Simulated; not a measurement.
# ScRu3: single points about a listed cell, part 2 of 2

A set of self-consistent runs on ScRu3 under swapped elements, distortions that keep the symmetry, other functionals, to map its energy surface near the listed cell.

DFT PBEsol, scalar-relativistic, plane waves, PAW. Earlier steps stand in the parts before.

## (5) Functional and cell changed: LDA

What differs from the listed cell: strain xx, yy, zz, yz, xz, xy = -2.0, -2.0, -2.0, +0.0, +0.0, +0.0 %.

input.yaml

```yaml
crystal:
  lattice:
    - [-1.9095720868, 1.9095720868, 3.9403971552]
    - [1.9095720868, -1.9095720868, 3.9403971552]
    - [1.9095720868, 1.9095720868, -3.9403971552]
  atoms:
    - { symbol: Sc, position: [0.0, 0.0, 0.0] }
    - { symbol: Ru, position: [0.75, 0.25, 0.5] }
    - { symbol: Ru, position: [0.25, 0.75, 0.5] }
    - { symbol: Ru, position: [0.5, 0.5, 0.0] }
basis:
  ecutwfc: 420
kpoints:
  mp_grid: { grid: [16, 16, 16] }
hamiltonian:
  xc: lda
scf:
  occupations: { method: gaussian, width: 0.1 }
output:
  forces: true
  stress: true
  eigenvalues: true
  populations: true
```

What it wrote:

```text
Warning: RAYON_NUM_THREADS=1 ignored (pool sized by the plan → 1); use --threads N
Engine: dft, x86_64-unknown-linux-gnu
Pseudopotentials: kind: paw
Pseudopotential: Sc, paw, valence charge 11, recommended cutoff 420 eV (normal), Sc.paw
Pseudopotential: Ru, paw, valence charge 16, recommended cutoff 420 eV (normal), Ru.paw
Functional definition: SPW92
  exchange = slater_x
  correlation = pw_c
Crystal: 4 atoms, lattice volume = 57.474 Å³
Basis set: ecut = 420 eV, 1105 PW (Γ)
Bands: 36, of which v1, the nominal top of the filled ones, is band 30 counted from 1 (29 counted from 0)
Symmetry: 16 space group operations
Space group: I4/mmm (ITA 139), of the structure as read, at distance tolerance 3.9e-5 Å
k-points: 349 of 4096
Non-local potential: Sc, projectors of the file, l = 0: 3, l = 1: 2, l = 2: 3, l = 3: 1
Non-local potential: Ru, projectors of the file, l = 0: 3, l = 1: 2, l = 2: 2, l = 3: 1
PAW form: soft (Blöchl's): semilocal exchange-correlation on the pseudo side does not see the compensation charge
PAW frozen core: Sc, regenerated for the run's functional, and the local potential with it (the file was generated under x = pbe(κ = 0.804, μ = 0.2195149727645171), c = pbe(β = 0.06672455060314922))
PAW frozen core: Ru, regenerated for the run's functional, and the local potential with it (the file was generated under x = pbe(κ = 0.804, μ = 0.2195149727645171), c = pbe(β = 0.06672455060314922))
PAW one-centre angular grid: Sc, 590 points (default); XC on 64 Gauss nodes
PAW one-centre angular grid: Ru, 590 points (default); XC on 64 Gauss nodes
Initial density: superposition of atomic densities (neutral atoms: chi_scale 0, normalization atom), corrected by the library's trained network
Initial wavefunctions: pseudopotential atomic-orbital guess
Functional: x = slater, c = lda
SCF iter   1: F=—  HF=-19363.990212 eV  |F-HF|=—  |Δ(HF+E_count)|=         —  Δρ=1.43e-2  dr2=1.90e-1  ethr=1.77e-3  ⟨swp⟩=4.4  Hψ=39135  notcnv=0
preconditioner: auto → Kerker (q_TF=auto, 2.740 Å⁻¹)  [metal: Δε(μ)=0.003 eV  Ē_g=8.981 eV  σ=0.100 eV  W_gap=0.02  n_scr=14 (ndim 8)  ℏωp=28.1 eV  f_vac=0.000  D(μ)=5.62/eV (n_scr^D=68)]
SCF iter   2: F=—  HF=-19363.977763 eV  |F-HF|=—  |Δ(HF+E_count)|=   1.24e-2  Δρ=6.86e-3  dr2=4.60e-2  ethr=3.22e-4  ⟨swp⟩=1.0  Hψ=15356  notcnv=0
SCF iter   3: F=—  HF=-19363.972874 eV  |F-HF|=—  |Δ(HF+E_count)|=   4.89e-3  Δρ=1.09e-3  dr2=1.08e-3  ethr=7.79e-5  ⟨swp⟩=1.7  Hψ=12578  notcnv=0
SCF iter   4: F=—  HF=-19363.972669 eV  |F-HF|=—  |Δ(HF+E_count)|=   2.04e-4  Δρ=2.04e-4  dr2=2.74e-5  ethr=1.83e-6  ⟨swp⟩=2.1  Hψ=17813  notcnv=0  defer=1
SCF iter   5: F=—  HF=-19363.972663 eV  |F-HF|=—  |Δ(HF+E_count)|=   6.71e-6  Δρ=6.04e-5  dr2=3.07e-6  ethr=4.65e-8  ⟨swp⟩=2.0  Hψ=21530  notcnv=0  defer=1
SCF iter   6: F=-19363.972662 eV  HF=-19363.972662 eV  |F-HF|=4.19e-8  |Δ(HF+E_count)|=   5.50e-7  Δρ=1.20e-5  dr2=8.31e-8  ethr=1.69e-10  ⟨swp⟩=6.6  Hψ=55369  notcnv=0
the search or the solves at the SCF's close seem to have found levels that the self-consistency loop had missed (the run counts 1). By its estimate they hold under 1e-12 electrons; where the run keeps them, the occupations were computed again with them
SCF 1 converged in 6 iterations: F = -19363.972662 eV  dr2 = 8.31e-8
SCF converged after 6 iterations
Free energy (F): -19363.972662 eV
Harris-Foulkes:  -19363.972662 eV  (|F-HF|=4.19e-8)
Internal energy: -19363.943394 eV  (E = F + TS)
E sigma→0 (E₀):  -19363.958028 eV
Entropy (-TS):   -0.029269 eV (-7.317 meV/atom)
Fermi energy:    20.132411 eV
--- Per-component energies (eV) ---
  E_band       = -329.022920
  E_kinetic    = 1814.784493
  E_local      = -4728.292990  (includes V_loc(G=0)·N_el)
  E_nonlocal   = 1135.587736
  E_hartree    = 1546.168776
  E_xc         = -674.211597
  E_vxc        = -848.524913  (∫ρ·V_xc dr)
  E_paw        = -10936.232704  (= ΣΔE_a)
  E_vpaw       = -794.909632  (= ΣTr[D̂ρ^β])
  E_aug_tail   = -0.000650  (compensation charges beyond the density's cutoff)
  E_ewald      = -7523.766434
  E_core_change = 2.019978  (= ΣΔE_core)
  E_smearing   = -0.029269  (= −TS)
  E_closure    = 0.000000  (closes the sum)
  Σ components = -19363.972662   (vs F -19363.972662, Δ=0.00e0)
--- Forces (eV/Å), atoms counted from 1 ---
  atom   1  Sc     0.00000000    -0.00000000     0.00000000
  atom   2  Ru     0.00000000     0.00000000     0.00000000
  atom   3  Ru     0.00000000    -0.00000000     0.00000000
  atom   4  Ru     0.00000000     0.00000000     0.00000000
  max |Σ_I F_I| component: 3.47e-18 eV/Å
--- Stress (GPa, compression-positive) ---
       -2.226766       0.000000      -0.000000
        0.000000      -2.226766       0.000000
       -0.000000      -0.000000      -2.035772
  P = ⅓ Tr σ = -2.1631 GPa (-21.631 kbar)
--- Band table (eV; the first three rows and the last of 349) ---
  k-point 0: bands = ["-52.1170", "-51.9730", "-51.9543", "-27.5119", "-22.4276", "-22.3577", "-22.3577", "-22.0884", "-22.0884", "-22.0221", "-21.8312", "-21.8312", "-21.8271", "-6.5531", "-6.5135", "-6.5135", "13.1700", "14.9734", "15.4550", "15.7736", "16.6996", "17.3564", "17.3564", "17.6669", "17.6669", "18.7003", "19.6520", "19.6520", "19.9057", "20.0969", "21.1072", "22.7324", "23.3721", "23.8241", "24.2691", "24.4047"]
  k-point 1: bands = ["-52.1143", "-51.9751", "-51.9549", "-27.5124", "-22.4355", "-22.3479", "-22.3384", "-22.1107", "-22.0911", "-22.0032", "-21.8486", "-21.8293", "-21.8286", "-6.5533", "-6.5197", "-6.5144", "13.2796", "15.0518", "15.5317", "15.8490", "16.7597", "17.2651", "17.4395", "17.5920", "17.6819", "18.7556", "19.5363", "19.5835", "19.9945", "20.1103", "21.0285", "22.5536", "23.0438", "23.3966", "24.1409", "24.4047"]
  k-point 2: bands = ["-52.1065", "-51.9811", "-51.9565", "-27.5137", "-22.4541", "-22.3231", "-22.2830", "-22.1514", "-22.1021", "-21.9715", "-21.8948", "-21.8363", "-21.8218", "-6.5539", "-6.5355", "-6.5168", "13.5959", "15.2566", "15.7744", "16.0705", "16.9337", "17.0192", "17.3616", "17.6854", "17.7074", "18.9007", "19.4013", "19.4334", "19.9614", "20.1321", "20.8110", "22.1989", "22.2030", "23.4385", "23.8038", "24.3759"]
  k-point 348: bands = ["-52.0846", "-51.9870", "-51.9732", "-27.5233", "-22.4339", "-22.4339", "-22.1250", "-22.1217", "-22.0135", "-21.9582", "-21.9582", "-21.8832", "-21.8832", "-6.5826", "-6.5038", "-6.5038", "14.6799", "15.1056", "15.1504", "15.4455", "15.4455", "15.9942", "16.1511", "17.6474", "18.9472", "19.9235", "19.9235", "19.9393", "21.1115", "21.1115", "21.2384", "21.8543", "22.7293", "24.4655", "24.4655", "24.6398"]
--- Löwdin populations: 4 sites ---
  site symbol       q [e]
     0     Sc     10.6197
     1     Ru     16.0504
     2     Ru     16.0504
     3     Ru     16.0072
  spilling = 0.004618 (of n_electrons = 59.000000)
```

Wall time 38 s (1 thread of an x86-64 CPU, shared host); peak memory 0.75 GiB.

By site:

| atom | Löwdin electrons |
| --- | --- |
| Sc1 | 10.62 |
| Ru2 | 16.05 |
| Ru3 | 16.05 |
| Ru4 | 16.01 |

The Löwdin counts miss 0.27 of the 59 electrons, which the atomic orbitals do not span, so they are no charges.

## (6) A change within the space group

Against the listed cell: strain xx, yy, zz, yz, xz, xy = -1.0, -1.0, -2.5, +0.0, +0.0, +0.0 %.

input.yaml

```yaml
crystal:
  lattice:
    - [-1.9298443804, 1.9298443804, 3.9218946166]
    - [1.9298443804, -1.9298443804, 3.9218946166]
    - [1.9298443804, 1.9298443804, -3.9218946166]
  atoms:
    - { symbol: Sc, position: [0.0, 0.0, 0.0] }
    - { symbol: Ru, position: [0.75, 0.25, 0.5] }
    - { symbol: Ru, position: [0.25, 0.75, 0.5] }
    - { symbol: Ru, position: [0.5, 0.5, 0.0] }
basis:
  ecutwfc: 420
kpoints:
  mp_grid: { grid: [16, 16, 16] }
hamiltonian:
  xc: pbesol
scf:
  occupations: { method: gaussian, width: 0.1 }
output:
  forces: true
  stress: true
  eigenvalues: true
```

What it wrote:

```text
Warning: RAYON_NUM_THREADS=1 ignored (pool sized by the plan → 1); use --threads N
Engine: dft, x86_64-unknown-linux-gnu
Pseudopotentials: kind: paw
Pseudopotential: Sc, paw, valence charge 11, recommended cutoff 420 eV (normal), Sc.paw
Pseudopotential: Ru, paw, valence charge 16, recommended cutoff 420 eV (normal), Ru.paw
Functional definition: PBEsol
  exchange = pbesol_x
  correlation = pbesol_c
Crystal: 4 atoms, lattice volume = 58.425 Å³
Basis set: ecut = 420 eV, 1145 PW (Γ), exchange–correlation on 64×64×64 points (8 copies of the dense FFT grid, shifted against one another)
Bands: 36, of which v1, the nominal top of the filled ones, is band 30 counted from 1 (29 counted from 0)
Symmetry: 16 space group operations
Space group: I4/mmm (ITA 139), of the structure as read, at distance tolerance 3.9e-5 Å
k-points: 349 of 4096
Non-local potential: Sc, projectors of the file, l = 0: 3, l = 1: 2, l = 2: 3, l = 3: 1
Non-local potential: Ru, projectors of the file, l = 0: 3, l = 1: 2, l = 2: 2, l = 3: 1
PAW form: soft (Blöchl's): semilocal exchange-correlation on the pseudo side does not see the compensation charge
PAW frozen core: Sc, regenerated for the run's functional, and the local potential with it (the file was generated under x = pbe(κ = 0.804, μ = 0.2195149727645171), c = pbe(β = 0.06672455060314922))
PAW frozen core: Ru, regenerated for the run's functional, and the local potential with it (the file was generated under x = pbe(κ = 0.804, μ = 0.2195149727645171), c = pbe(β = 0.06672455060314922))
PAW one-centre angular grid: Sc, 590 points (default); XC on 64 Gauss nodes
PAW one-centre angular grid: Ru, 590 points (default); XC on 64 Gauss nodes
Initial density: superposition of atomic densities (neutral atoms: chi_scale 0, normalization atom), corrected by the library's trained network
Initial wavefunctions: pseudopotential atomic-orbital guess
Functional: x = pbesol(κ = 0.804, μ = 0.12345679012345678), c = pbesol(β = 0.046)
SCF iter   1: F=—  HF=-19560.893728 eV  |F-HF|=—  |Δ(HF+E_count)|=         —  Δρ=1.40e-2  dr2=1.85e-1  ethr=1.77e-3  ⟨swp⟩=4.1  Hψ=38662  notcnv=0
preconditioner: auto → Kerker (q_TF=auto, 2.733 Å⁻¹)  [metal: Δε(μ)=0.001 eV  Ē_g=8.948 eV  σ=0.100 eV  W_gap=0.01  n_scr=14 (ndim 8)  ℏωp=27.9 eV  f_vac=0.000  D(μ)=6.01/eV (n_scr^D=68)]
SCF iter   2: F=—  HF=-19560.880362 eV  |F-HF|=—  |Δ(HF+E_count)|=   1.34e-2  Δρ=6.59e-3  dr2=4.42e-2  ethr=3.14e-4  ⟨swp⟩=1.0  Hψ=15356  notcnv=0
SCF iter   3: F=—  HF=-19560.875682 eV  |F-HF|=—  |Δ(HF+E_count)|=   4.68e-3  Δρ=1.12e-3  dr2=1.05e-3  ethr=7.50e-5  ⟨swp⟩=1.8  Hψ=12877  notcnv=0
SCF iter   4: F=—  HF=-19560.875504 eV  |F-HF|=—  |Δ(HF+E_count)|=   1.79e-4  Δρ=1.86e-4  dr2=2.67e-5  ethr=1.79e-6  ⟨swp⟩=2.2  Hψ=19034  notcnv=0
SCF iter   5: F=—  HF=-19560.875499 eV  |F-HF|=—  |Δ(HF+E_count)|=   4.76e-6  Δρ=6.49e-5  dr2=3.88e-6  ethr=4.52e-8  ⟨swp⟩=2.1  Hψ=21144  notcnv=0  defer=2
SCF iter   6: F=—  HF=-19560.875498 eV  |F-HF|=—  |Δ(HF+E_count)|=   6.62e-7  Δρ=1.43e-5  dr2=1.15e-7  ethr=6.57e-9  ⟨swp⟩=2.0  Hψ=16343  notcnv=0  defer=2
SCF iter   7: F=-19560.875498 eV  HF=-19560.875498 eV  |F-HF|=1.63e-9  |Δ(HF+E_count)|=   1.43e-8  Δρ=2.61e-6  dr2=3.92e-9  ethr=1.69e-10  ⟨swp⟩=6.9  Hψ=40398  notcnv=0
SCF 1 converged in 7 iterations: F = -19560.875498 eV  dr2 = 3.92e-9
SCF converged after 7 iterations
Free energy (F): -19560.875498 eV
Harris-Foulkes:  -19560.875498 eV  (|F-HF|=1.63e-9)
Internal energy: -19560.844749 eV  (E = F + TS)
E sigma→0 (E₀):  -19560.860124 eV
Entropy (-TS):   -0.030749 eV (-7.687 meV/atom)
Fermi energy:    19.908083 eV
--- Per-component energies (eV) ---
  E_band       = -343.133494
  E_kinetic    = 1811.980354
  E_local      = -4769.947432  (includes V_loc(G=0)·N_el)
  E_nonlocal   = 1121.964341
  E_hartree    = 1563.109425
  E_xc         = -673.442034
  E_vxc        = -846.849353  (∫ρ·V_xc dr)
  E_paw        = -11132.438464  (= ΣΔE_a)
  E_vpaw       = -786.499372  (= ΣTr[D̂ρ^β])
  E_aug_tail   = -0.000545  (compensation charges beyond the density's cutoff)
  E_ewald      = -7482.959308
  E_core_change = 0.888913  (= ΣΔE_core)
  E_smearing   = -0.030749  (= −TS)
  E_closure    = -0.000000  (closes the sum)
  Σ components = -19560.875498   (vs F -19560.875498, Δ=0.00e0)
--- Forces (eV/Å), atoms counted from 1 ---
  atom   1  Sc     0.00000000     0.00000000    -0.00000000
  atom   2  Ru     0.00000000    -0.00000000     0.00000000
  atom   3  Ru     0.00000000     0.00000000     0.00000000
  atom   4  Ru     0.00000000     0.00000000     0.00000000
  max |Σ_I F_I| component: 3.47e-18 eV/Å
--- Stress (GPa, compression-positive) ---
       -0.830687       0.000000       0.000000
        0.000000      -0.830687       0.000000
        0.000000       0.000000       0.450719
  P = ⅓ Tr σ = -0.4036 GPa (-4.036 kbar)
--- Band table (eV; the first three rows and the last of 349) ---
  k-point 0: bands = ["-52.3888", "-52.2584", "-52.2459", "-28.0460", "-22.6703", "-22.5623", "-22.5623", "-22.3549", "-22.3549", "-22.2606", "-22.0975", "-22.0864", "-22.0864", "-6.8929", "-6.8559", "-6.8559", "12.9917", "14.8306", "15.3318", "15.6928", "16.5779", "17.1861", "17.1861", "17.4583", "17.4583", "18.5947", "19.4251", "19.4251", "19.7218", "19.9309", "20.7971", "22.3675", "23.2339", "23.6981", "23.9670", "24.1218"]
  k-point 1: bands = ["-52.3865", "-52.2588", "-52.2477", "-28.0463", "-22.6745", "-22.5563", "-22.5448", "-22.3714", "-22.3567", "-22.2470", "-22.1027", "-22.0996", "-22.0841", "-6.8931", "-6.8612", "-6.8567", "13.0983", "14.9061", "15.4046", "15.7646", "16.6328", "17.0978", "17.2674", "17.3894", "17.4731", "18.6460", "19.3220", "19.3620", "19.7889", "19.9391", "20.7233", "22.2067", "22.8719", "23.2533", "23.8416", "24.1188"]
  k-point 2: bands = ["-52.3797", "-52.2603", "-52.2529", "-28.0473", "-22.6864", "-22.5386", "-22.4948", "-22.4063", "-22.3641", "-22.2202", "-22.1471", "-22.1060", "-22.0780", "-6.8936", "-6.8747", "-6.8587", "13.4069", "15.1063", "15.6325", "15.9749", "16.7920", "16.8589", "17.1736", "17.5004", "17.5075", "18.7799", "19.1929", "19.2168", "19.7417", "19.9468", "20.5189", "21.8885", "22.0330", "23.2815", "23.5119", "24.0855"]
  k-point 348: bands = ["-52.3433", "-52.3041", "-52.2461", "-28.0556", "-22.6481", "-22.6481", "-22.4127", "-22.3500", "-22.2516", "-22.2194", "-22.2194", "-22.1343", "-22.1343", "-6.9199", "-6.8468", "-6.8468", "14.5800", "14.9721", "15.0141", "15.3289", "15.3289", "15.7928", "16.0679", "17.4910", "18.8412", "19.6660", "19.6660", "19.8049", "20.8570", "20.8570", "20.9357", "21.5734", "22.3641", "24.0250", "24.0250", "24.3472"]
```

It took 30 s on 1 thread of an x86-64 CPU, shared host; peak memory 0.81 GiB.

## (7) Results

What follows sums up all 2 parts.

```
step                                                case  energy (meV/atom)  pressure (GPa)  largest force (eV/Å)  gap on the mesh (eV)
   2                    functional and cell changed: LDA                n/a           -21.0                  0.00                  0.00
   4  substitution of an element, cell strained: Ru → Nb                n/a             2.6                  0.00                  0.00
   5                    functional and cell changed: LDA                n/a            -2.2                  0.00                  0.00
   6                     a change within the space group               +0.0            -0.4                  0.00                  0.00
```

Energies are counted from step 6, with the smearing taken to zero. Other atoms or functionals have another zero of energy (n/a). A gap of 0.00 means none on the mesh at this level.
